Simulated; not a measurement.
# LiAsF6: ab initio molecular dynamics

Aim: for LiAsF6, follow short trajectories in a supercell.

Program: an electronic-structure code. Level of theory: DFT PBE, scalar-relativistic, plane waves, PAW. These are calculated values, not measurements.

## (1) Starting point

Symmetry: R-3, No. 148, trigonal system. Conventional cell: a = 4.886 Å, b = 4.886 Å, c = 12.972 Å, α = 90.00°, β = 90.00°, γ = 120.00°. Li (site symmetry -3) is surrounded by 6 F at 2.00 Å. As (site symmetry -3) is surrounded by 6 F at 1.74 Å. Around F (site symmetry 1) lie 1 As at 1.74 Å and 1 Li at 2.00 Å.

Coordinates:

```
CELL_PARAMETERS angstrom
2.44315 1.41055 4.32403
-2.44315 1.41055 4.32403
0.00000 -2.82110 4.32403
ATOMIC_POSITIONS crystal
Li 0.50000 0.50000 0.50000
As 0.00000 0.00000 0.00000
F 0.88810 0.64999 0.22923
F 0.22923 0.88810 0.64999
F 0.64999 0.22923 0.88810
F 0.77077 0.11190 0.35001
F 0.35001 0.77077 0.11190
F 0.11190 0.35001 0.77077
```

Source of the structure: the Materials Project (structure only).

## (2) Probe: one point at the start

input.yaml reads:

```yaml
crystal:
  lattice:
    - [2.4431453124, 1.4105506038, 4.3240290862]
    - [-2.4431453124, 1.4105506038, 4.3240290862]
    - [0.0, -2.8211012076, 4.3240290862]
  atoms:
    - { symbol: Li, position: [0.5, 0.5, 0.5] }
    - { symbol: As, position: [0.0, 0.0, 0.0] }
    - { symbol: F, position: [0.88810436, 0.64998616, 0.22922947] }
    - { symbol: F, position: [0.22922947, 0.88810436, 0.64998616] }
    - { symbol: F, position: [0.64998616, 0.22922947, 0.88810436] }
    - { symbol: F, position: [0.77077053, 0.11189564, 0.35001384] }
    - { symbol: F, position: [0.35001384, 0.77077053, 0.11189564] }
    - { symbol: F, position: [0.11189564, 0.35001384, 0.77077053] }
basis:
  ecutwfc: 420
kpoints:
  mp_grid: { grid: [6, 6, 6] }
hamiltonian:
  xc: pbe
scf:
  occupations: { method: gaussian, width: 0.1 }
output:
  forces: true
  stress: true
  eigenvalues: true
```

Command:

```console
> dft run input.yaml --threads 4 --pin off --max-ram 5120MiB --backend cpu --events-out ev --progress --plain --runs-dir out
```

Log (excerpt; [...] marks lines left out):

```text
[...]
SCF converged after 6 iterations
Free energy (F): -9913.161191 eV
[...]
E sigma→0 (E₀):  -9913.161191 eV
Fermi energy:    3.658837 eV
[...]
--- Forces (eV/Å), atoms counted from 1 ---
  atom   1  Li    -0.00000000     0.00000000    -0.00000000
  atom   2  As     0.00000000    -0.00000000    -0.00000000
  atom   3  F      0.18930583    -0.30231477    -0.24360793
  atom   4  F      0.16715936     0.31510104    -0.24360793
  atom   5  F     -0.35646518    -0.01278627    -0.24360793
  atom   6  F     -0.16715936    -0.31510104     0.24360793
  atom   7  F      0.35646518     0.01278627     0.24360793
  atom   8  F     -0.18930583     0.30231477     0.24360793
[...]
--- Stress (GPa, compression-positive) ---
        6.579395       0.000002      -0.000000
       -0.000002       6.579395      -0.000000
       -0.000000      -0.000000       6.740919
  P = ⅓ Tr σ = 6.6332 GPa (66.332 kbar)
--- Band table (eV; the first three rows and the last of 40) ---
[...]
```

It took 2.4 s on 4 threads of an x86-64 CPU, shared host; peak memory 0.59 GiB.

The cell is taken as given, not relaxed at this level.

## (3) Reference: the perfect supercell

input.yaml reads:

```yaml
crystal:
  lattice:
    - [4.8862906248, 0.0, 0.0]
    - [0.0, 2.8211012076, -4.3240290862]
    - [0.0, 5.6422024152, 4.3240290862]
  atoms:
    - { symbol: Li, position: [0.0, 0.0, 0.5] }
    - { symbol: Li, position: [0.5, 0.5, 0.0] }
    - { symbol: As, position: [0.0, 0.0, 0.0] }
    - { symbol: As, position: [0.5, 0.5, 0.5] }
    - { symbol: F, position: [0.1190591, 0.00172527, 0.76904526] }
    - { symbol: F, position: [0.6190591, 0.50172527, 0.26904526] }
    - { symbol: F, position: [0.670562555, 0.791346925, 0.558666915] }
    - { symbol: F, position: [0.170562555, 0.291346925, 0.058666915] }
    - { symbol: F, position: [0.210378345, 0.672287825, 0.439607815] }
    - { symbol: F, position: [0.710378345, 0.172287825, 0.939607815] }
    - { symbol: F, position: [0.329437445, 0.208653075, 0.441333085] }
    - { symbol: F, position: [0.829437445, 0.708653075, 0.941333085] }
    - { symbol: F, position: [0.789621655, 0.327712175, 0.560392185] }
    - { symbol: F, position: [0.289621655, 0.827712175, 0.060392185] }
    - { symbol: F, position: [0.8809409, 0.99827473, 0.23095474] }
    - { symbol: F, position: [0.3809409, 0.49827473, 0.73095474] }
  symmetry: { detect: false }
basis:
  ecutwfc: 420
kpoints:
  mp_grid: { grid: [2, 2, 2], shift: [0.5, 0.5, 0.5] }
hamiltonian:
  xc: pbe
scf:
  occupations: { method: gaussian, width: 0.1 }
output:
  forces: true
  stress: true
  eigenvalues: true
```

Command:

```console
> dft run input.yaml --threads 4 --pin off --max-ram 5120MiB --backend cpu --events-out ev --progress --plain --runs-dir out
```

Log (excerpt; [...] marks lines left out):

```text
Warning: RAYON_NUM_THREADS=4 ignored (pool sized by the plan → 4); use --threads N
[...]
Pseudopotentials: kind: paw
Pseudopotential: Li, paw, valence charge 3, recommended cutoff 420 eV (normal), Li.paw
Pseudopotential: As, paw, valence charge 15, recommended cutoff 420 eV (normal), As.paw
Pseudopotential: F, paw, valence charge 7, recommended cutoff 420 eV (normal), F.paw
Functional definition: PBE
[...]
Crystal: 16 atoms, lattice volume = 178.817 Å³
Basis set: ecut = 420 eV, 3521 PW (Γ), exchange–correlation on 72×72×96 points (8 copies of the dense FFT grid, shifted against one another)
Bands: 76, of which v1, the nominal top of the filled ones, is band 60 counted from 1 (59 counted from 0)
Symmetry: 1 space group operations
k-points: 4 of 8 (time reversal used)
[...]
SCF iter   1: F=—  HF=-19826.328099 eV  |F-HF|=—  |Δ(HF+E_count)|=         —  Δρ=1.38e-3  dr2=7.05e-4  ethr=1.77e-3  ⟨swp⟩=5.0  Hψ=1284  notcnv=0  defer=23
[...]
SCF iter   6: F=-19826.329649 eV  HF=-19826.329649 eV  |F-HF|=1.33e-8  |Δ(HF+E_count)|=   3.91e-8  Δρ=5.70e-6  dr2=4.89e-8  ethr=8.33e-11  ⟨swp⟩=8.2  Hψ=1108  notcnv=0
[...]
SCF converged after 6 iterations
Free energy (F): -19826.329649 eV
[...]
E sigma→0 (E₀):  -19826.329649 eV
Fermi energy:    3.908089 eV
[...]
--- Forces (eV/Å), atoms counted from 1 ---
  atom   1  Li     0.00000019     0.00000058     0.00000021
  atom   2  Li    -0.00000016     0.00000019     0.00000072
  atom   3  As    -0.00000118     0.00000065     0.00000253
  atom   4  As    -0.00000078     0.00000200     0.00000062
  atom   5  F      0.19060151    -0.30207451    -0.24419435
  atom   6  F      0.19060140    -0.30207360    -0.24419469
  atom   7  F      0.17064049     0.31619916    -0.24637884
  atom   8  F      0.17064131     0.31619959    -0.24637992
[...]
--- Stress (GPa, compression-positive) ---
        6.577809      -0.002527       0.000737
       -0.002527       6.573097       0.003628
        0.000736       0.003629       6.744110
  P = ⅓ Tr σ = 6.6317 GPa (66.317 kbar)
--- Band table (eV) ---
[...]
```

Wall time 2 s (4 threads of an x86-64 CPU, shared host); peak memory 0.65 GiB.

## (4) Dynamics at 450 K

44 steps of 1.5 fs with a Langevin thermostat, velocities drawn for 450 K, at 1.01 times the reference volume.

input.yaml: that of step 3 with these lines changed.

```diff
@@ -2,5 +2,5 @@
   lattice:
-    - [4.8862906248, 0.0, 0.0]
-    - [0.0, 2.8211012076, -4.3240290862]
-    - [0.0, 5.6422024152, 4.3240290862]
+    - [4.9025242678, 0.0, 0.0]
+    - [0.0, 2.8304737057, -4.3383947369]
+    - [0.0, 5.6609474114, 4.3383947369]
   atoms:
@@ -22,3 +22,2 @@
     - { symbol: F, position: [0.3809409, 0.49827473, 0.73095474] }
-  symmetry: { detect: false }
 basis:
@@ -30,3 +29,5 @@
 scf:
-  occupations: { method: gaussian, width: 0.1 }
+  occupations: { method: fermi_dirac, width: 0.0388 }
+  lower_state_search: "off"
+  convergence: { dr2_threshold: 1.0e-07 }
 output:
@@ -34,2 +35,9 @@
   stress: true
-  eigenvalues: true
+md:
+  timestep: 1.5
+  n_steps: 44
+  ensemble: nvt_langevin
+  temperature: 450.0
+  initial_velocities: maxwell_boltzmann
+  seed: 14914
+  friction: 0.005
```

Command:

```console
> dft run input.yaml --threads 4 --pin off --max-ram 5120MiB --backend cpu --events-out ev --progress --plain --runs-dir out
```

Log (excerpt; [...] marks lines left out):

```text
Warning: md: disabling space-group detection — thermal motion breaks the input geometry's symmetry, so no spatial operation reduces the k-mesh or symmetrises the density; time reversal is kept, so that k and −k are solved as one point where they differ and the mesh holds both, and exact [...]
Warning: output.stress: scf.convergence.dr2_threshold = 1e-7 eV (the SCF's general default) is looser than the 1.6e-9 eV advised for a printed stress (1e-10 eV for each atom of the cell: 16). What an SCF threshold leaves in a stress goes as its square root, and in the free energy as the [...]
Warning: RAYON_NUM_THREADS=4 ignored (pool sized by the plan → 4); use --threads N
[...]
Pseudopotentials: kind: paw
Pseudopotential: Li, paw, valence charge 3, recommended cutoff 420 eV (normal), Li.paw
Pseudopotential: As, paw, valence charge 15, recommended cutoff 420 eV (normal), As.paw
Pseudopotential: F, paw, valence charge 7, recommended cutoff 420 eV (normal), F.paw
Functional definition: PBE
[...]
Crystal: 16 atoms, lattice volume = 180.605 Å³
Basis set: ecut = 420 eV, 3541 PW (Γ), exchange–correlation on 72×72×96 points (8 copies of the dense FFT grid, shifted against one another)
Bands: 76, of which v1, the nominal top of the filled ones, is band 60 counted from 1 (59 counted from 0)
Symmetry: 1 space group operations
k-points: 4 of 8 (time reversal used)
[...]
SCF iter   1: F=—  HF=-19826.394143 eV  |F-HF|=—  |Δ(HF+E_count)|=         —  Δρ=1.43e-3  dr2=7.59e-4  ethr=1.77e-3  ⟨swp⟩=5.0  Hψ=1169  notcnv=0  defer=21
[...]
md step     0: t =     0.00 fs  T =   421.9 K  F+E_penalty+E_count = -19826.39601273 eV  E_kin = 0.872505 eV  P_inst = 5.8386 GPa  (7 SCF iters)
[...]
md step     1: t =     1.50 fs  T =   403.0 K  F+E_penalty+E_count = -19826.39250752 eV  E_kin = 0.833398 eV  P_inst = 5.5941 GPa  (7 SCF iters)
[...]
SCF iter   4: F=—  HF=-19826.373483 eV  |F-HF|=—  |Δ(HF+E_count)|=   5.08e-5  Δρ=1.05e-4  dr2=2.08e-5  ethr=2.19e-7  ⟨swp⟩=2.0  Hψ=433  notcnv=0
```

## (5) The log goes on: dynamics (nvt_langevin) at 450 K, volume x 1.01

Output, continued (excerpt; [...] marks lines left out):

```text
SCF iter   5: F=—  HF=-19826.373767 eV  |F-HF|=—  |Δ(HF+E_count)|=   2.84e-4  Δρ=4.74e-5  dr2=2.59e-6  ethr=1.73e-8  ⟨swp⟩=2.0  Hψ=544  notcnv=0
[...]
md step     2: t =     3.00 fs  T =   397.4 K  F+E_penalty+E_count = -19826.37376658 eV  E_kin = 0.821857 eV  P_inst = 5.3636 GPa  (7 SCF iters)
[...]
md step    12: t =    18.00 fs  T =   192.4 K  F+E_penalty+E_count = -19826.00607512 eV  E_kin = 0.397894 eV  P_inst = 3.0428 GPa  (4 SCF iters)
[...]
md step    22: t =    33.00 fs  T =   180.6 K  F+E_penalty+E_count = -19825.98469027 eV  E_kin = 0.373579 eV  P_inst = 4.7065 GPa  (4 SCF iters)
[...]
md step    32: t =    48.00 fs  T =   232.4 K  F+E_penalty+E_count = -19826.01671586 eV  E_kin = 0.480701 eV  P_inst = 6.1929 GPa  (5 SCF iters)
[...]
md step    42: t =    63.00 fs  T =   209.2 K  F+E_penalty+E_count = -19825.90340235 eV  E_kin = 0.432618 eV  P_inst = 2.5331 GPa  (5 SCF iters)
[...]
SCF converged after 7 iterations
Free energy (F): -19825.857321 eV
[...]
E sigma→0 (E₀):  -19825.857321 eV
Fermi energy:    3.593186 eV
[...]
--- Forces (eV/Å), atoms counted from 1 ---
  atom   1  Li    -0.09240483     0.28282963     0.02026902
  atom   2  Li    -0.36444743    -0.43459010    -0.07490615
  atom   3  As     0.10520105     0.08271076    -0.15331473
  atom   4  As     0.66991579    -0.38523901     1.52771544
  atom   5  F     -0.21693316     0.38441440    -0.35775401
  atom   6  F      0.51165515     0.03569530     0.12961542
  atom   7  F     -0.27431126     0.59071247    -0.20231235
  atom   8  F      0.14562996    -0.29594980     0.15877567
[...]
--- Stress (GPa, compression-positive) ---
        1.542259      -0.677914      -0.451556
       -0.677911       0.954190      -0.468468
       -0.451556      -0.468466       2.704579
  P = ⅓ Tr σ = 1.7337 GPa (17.337 kbar)
--- MD trajectory: 44 steps, t = 0.0 → 66.0 fs ---
  final state: T = 215.1 K   F+E_penalty+E_count = -19825.85732142 eV   E_kin = 0.444847 eV
```

It took 47 s on 4 threads of an x86-64 CPU, shared host; peak memory 0.67 GiB.

## (6) Traces and frames

Every 2 steps (energy changes from step 0; pressure with its kinetic part):

```tsv
time (fs)	T (K)	potential (meV/atom)	pressure (GPa)
0.0	422	0.0	5.8
3.0	397	1.4	5.4
6.0	360	6.0	4.9
9.0	305	12.3	4.5
12.0	233	18.6	4.0
15.0	197	22.5	3.5
18.0	192	24.4	3.0
21.0	186	25.0	2.8
24.0	197	24.9	2.9
27.0	207	24.8	3.3
30.0	205	25.1	4.0
33.0	181	25.7	4.7
36.0	186	26.0	5.4
39.0	200	26.2	6.1
42.0	212	25.2	6.4
45.0	231	24.1	6.4
48.0	232	23.7	6.2
51.0	270	23.8	5.8
54.0	262	24.7	5.0
57.0	254	26.4	4.1
60.0	228	28.1	3.3
63.0	209	30.8	2.5
66.0	215	33.7	2.0
```

Frames as positions (Å) and forces (eV/Å):

```xyz
16
Lattice="4.903 0.000 0.000 0.000 2.830 -4.338 0.000 5.661 4.338" Properties=species:S:1:pos:R:3:forces:R:3 pbc="T T T" time_fs=43.5 T_K=244
Li    0.070    2.765    2.042   -0.076    0.035    0.044
Li    2.324    1.555   -2.211    0.239   -0.116    0.045
As    0.004   -0.070   -0.059    0.375    0.581    0.270
As    2.505    4.320    0.034   -0.139   -0.656   -0.821
F     0.767    4.306    3.417   -0.039   -0.535   -0.182
F     3.092    2.985   -0.960    0.032    0.195   -0.058
F     3.404    5.488   -0.929   -0.319   -0.261   -0.202
F     0.818    1.039   -1.138    0.357    0.566   -0.090
F     1.056    4.441   -1.012    0.561   -0.264    0.327
F     3.520    5.660    3.254   -0.482   -0.027   -0.384
F     1.741    3.148    1.102   -0.569   -0.517   -0.291
F     4.057    7.345    0.997   -0.172   -0.542    0.446
F     3.844    4.240    1.132    1.103   -0.421   -0.040
F     1.356    2.852   -3.241    0.217   -0.379   -0.307
F     4.279    4.117   -3.523   -0.462    0.957    0.678
F     1.847    5.534    1.028   -0.626    1.385    0.566
16
Lattice="4.903 0.000 0.000 0.000 2.830 -4.338 0.000 5.661 4.338" Properties=species:S:1:pos:R:3:forces:R:3 pbc="T T T" time_fs=66.0 T_K=215
Li    0.095    2.684    2.079   -0.092    0.283    0.020
Li    2.600    1.670   -2.145   -0.364   -0.435   -0.075
As    0.010   -0.042   -0.061    0.105    0.083   -0.153
As    2.483    4.326    0.034    0.670   -0.385    1.528
F     0.747    4.223    3.496   -0.217    0.384   -0.358
F     3.090    2.984   -0.957    0.512    0.036    0.130
F     3.403    5.390   -0.990   -0.274    0.591   -0.202
F     0.794    1.136   -1.126    0.146   -0.296    0.159
F     1.138    4.331   -1.067   -0.598    0.374   -0.008
F     3.548    5.577    3.141    0.282    0.338    1.139
F     1.695    3.072    1.021    0.082    0.240   -0.058
F     4.116    7.286    1.056    0.124    0.876   -0.479
F     3.924    4.324    1.113   -0.569   -0.818   -0.801
F     1.442    2.841   -3.345   -0.322    0.046    0.027
F     4.226    4.216   -3.535    0.116   -0.927    0.078
F     1.771    5.555    1.109    0.400   -0.390   -0.948
```

Pair distribution functions g(r) over the second half, up to half the cell's height:

```tsv
r (Å)	As-F	F-Li	F-F
1.55	0.0	0.0	0.0
1.65	0.9	0.0	0.0
1.75	22.0	0.0	0.0
1.85	0.6	1.1	0.0
1.95	0.0	6.7	0.0
2.05	0.0	4.8	0.0
2.15	0.0	2.7	0.0
2.25	0.0	1.9	0.0
2.35	0.0	0.0	0.8
```

## (7) The last frame on a finer mesh

input.yaml reads:

```yaml
crystal:
  lattice:
    - [4.9025242678, 0.0, 0.0]
    - [0.0, 2.8304737057, -4.3383947369]
    - [0.0, 5.6609474114, 4.3383947369]
  atoms:
    - { symbol: Li, position: [0.0193402107, 0.9966242627, 0.4757739077] }
    - { symbol: Li, position: [0.5302832854, 0.5263673372, 0.0319000927] }
    - { symbol: As, position: [0.0020867528, 0.004551462, 0.9903901811] }
    - { symbol: As, position: [0.5065326315, 0.5042170681, 0.5120386329] }
    - { symbol: F, position: [0.1522856908, 0.9600756999, 0.7658677829] }
    - { symbol: F, position: [0.6303629507, 0.4984424106, 0.2778726582] }
    - { symbol: F, position: [0.6940347578, 0.7869235095, 0.5586415709] }
    - { symbol: F, position: [0.1619262282, 0.3067991169, 0.0473486768] }
    - { symbol: F, position: [0.2320449191, 0.674097263, 0.428075007] }
    - { symbol: F, position: [0.7237724056, 0.1741715386, 0.8981087877] }
    - { symbol: F, position: [0.3458262728, 0.2048198917, 0.4401776093] }
    - { symbol: F, position: [0.8394968667, 0.6958478493, 0.9392054558] }
    - { symbol: F, position: [0.8004199163, 0.3381140199, 0.5947047135] }
    - { symbol: F, position: [0.2941823204, 0.8486533606, 0.077609833] }
    - { symbol: F, position: [0.8620487247, 0.0396546707, 0.2249388491] }
    - { symbol: F, position: [0.3612750677, 0.4837368099, 0.7394121443] }
basis:
  ecutwfc: 420
kpoints:
  mp_grid: { grid: [6, 6, 4] }
hamiltonian:
  xc: pbe
scf:
  occupations: { method: fermi_dirac, width: 0.0388 }
output:
  forces: true
  stress: true
  eigenvalues: true
  populations: true
```

Command:

```console
> dft run input.yaml --threads 4 --pin off --max-ram 5120MiB --backend cpu --events-out ev --progress --plain --runs-dir out
```

Log (excerpt; [...] marks lines left out):

```text
Warning: RAYON_NUM_THREADS=4 ignored (pool sized by the plan → 4); use --threads N
[...]
Pseudopotentials: kind: paw
Pseudopotential: Li, paw, valence charge 3, recommended cutoff 420 eV (normal), Li.paw
Pseudopotential: As, paw, valence charge 15, recommended cutoff 420 eV (normal), As.paw
Pseudopotential: F, paw, valence charge 7, recommended cutoff 420 eV (normal), F.paw
Functional definition: PBE
[...]
Crystal: 16 atoms, lattice volume = 180.605 Å³
Basis set: ecut = 420 eV, 3541 PW (Γ), exchange–correlation on 72×72×96 points (8 copies of the dense FFT grid, shifted against one another)
Bands: 76, of which v1, the nominal top of the filled ones, is band 60 counted from 1 (59 counted from 0)
Symmetry: 1 space group operations
Space group: P1 (ITA 1), of the structure as read, at distance tolerance 5.7e-5 Å
k-points: 76 of 144 (time reversal used)
[...]
  atom   4  As     0.67043816    -0.38531881     1.52751038
  atom   5  F     -0.21871938     0.38508192    -0.35672690
  atom   6  F      0.51030158     0.03534784     0.13064104
  atom   7  F     -0.27784353     0.58870956    -0.20004467
  atom   8  F      0.14362639    -0.29759004     0.16139825
[...]
--- Stress (GPa, compression-positive) ---
        1.543150      -0.672513      -0.451736
       -0.672517       0.959815      -0.473332
       -0.451736      -0.473327       2.698649
  P = ⅓ Tr σ = 1.7339 GPa (17.339 kbar)
--- Band table (eV; the first three rows and the last of 76) ---
[...]
--- Löwdin populations: 16 sites ---
  site symbol       q [e]
     0     Li      2.2411
     1     Li      2.2395
     2     As     12.7799
     3     As     12.7556
     4      F      7.4400
     5      F      7.4786
     6      F      7.4409
     7      F      7.4464
     8      F      7.4458
     9      F      7.4274
    10      F      7.4619
    11      F      7.4558
    12      F      7.4474
    13      F      7.4554
    14      F      7.4590
    15      F      7.4290
  spilling = 0.004970 (of n_electrons = 120.000000)
```

Wall time 20 s (4 threads of an x86-64 CPU, shared host); peak memory 1.1 GiB.

By site:

```tsv
atom	Löwdin electrons
Li1	2.24
Li2	2.24
As3	12.78
As4	12.76
F5	7.44
F6	7.48
F7	7.44
F8	7.45
F9	7.45
F10	7.43
F11	7.46
F12	7.46
F13	7.45
F14	7.46
F15	7.46
F16	7.43
```

The Löwdin counts miss 0.60 of the 120 electrons, which the atomic orbitals do not span, so they are no charges.

Against the trajectory's mesh the free energy moves by +0.5 meV/atom and the forces by up to 0.006 eV/Å.

## (8) Results

| quantity | value |
| --- | --- |
| mean temperature, second half (450 K run) | 226 K, spread 27 K |
| mean pressure, second half (450 K run) | 4.9 GPa |
| mean potential energy above the perfect cell (450 K run) | 22 meV/atom |
| mean square move, first to last frame (450 K run) | As 0.01, F 0.03, Li 0.05 Å² |

In words: Over the second half of the 450 K run the temperature averages 226 K, with a standard deviation of 27 K. Among the stored frames no atom gets farther than 0.3 Å from its first place (drift of the whole removed), against a shortest distance of 1.75 Å, so within this short run the atoms stay near their sites. The coarse mesh of the trajectory leaves force errors of up to 0.01 eV/Å. The trajectories are far too short for converged averages.
